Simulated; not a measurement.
Cr3As:

```xyz
4
Lattice="-1.7357 1.7357 4.0907 1.7357 -1.7357 4.0907 1.7357 1.7357 -4.0907" Properties=species:S:1:pos:R:3 pbc="T T T"
As    0.0000    0.0000    0.0000
Cr    0.0000    0.0000    4.0907
Cr    1.7357    0.0000    2.0453
Cr    0.0000    1.7357    2.0453
```

The cell comes from a database or a generator and needn't be the stable form of this composition.

Alike in all runs: program unnamed; functional PBEsol; potentials or basis built-in PAW; cutoff 420 eV (not typed: the program's choice for these potentials); k mesh 11 × 11 × 11; occupations fermi-dirac, width 0.05 eV.

Starts and where they ended:

```csv
start,free energy over the lowest (meV/atom),net moment (μB),site or absolute moments (μB),gap
"collinear spin, ferrimagnetic start of up to 3 μB",0.0,0.77,"As -0.02; Cr +1.04, -0.72, +0.41",none (metal or under the smearing width)
no spin polarisation,12.2,-,-,none (metal or under the smearing width)
"collinear spin, ferromagnetic start of up to 3 μB",0.0,0.77,"As -0.02; Cr +1.04, -0.72, +0.41",none (metal or under the smearing width)
"collinear spin, ferromagnetic start of up to 4.5 μB",0.0,0.77,"As -0.02; Cr +1.04, -0.72, +0.41",none (metal or under the smearing width)
"collinear spin, random start of up to 3.25 μB",0.0,0.77,"As -0.02; Cr +1.04, +0.41, -0.72",none (metal or under the smearing width)
"collinear spin, antiferromagnetic start of up to 3 μB",0.0,0.77,"As -0.02; Cr +1.04, -0.72, +0.41",none (metal or under the smearing width)
```

Allowing spin polarisation gains 12 meV/atom. A still lower state may exist.

Caveats: the starting moments weren't kept (some runs).

Run times: 6 timed runs behind this (PBEsol single point; inputs of 4 atoms) took 5.9 s to 3.1 min of wall time each (median 84 s), on 2 threads of Intel Xeon Platinum 8259CL (Skylake/Cascade Lake). Launch command: `dft run input.yaml --threads 2 --pin off --max-ram 5632MiB --backend cpu --events-out ev --progress --plain --runs-dir out`. The hosts were shared with other jobs. The program was a development build.
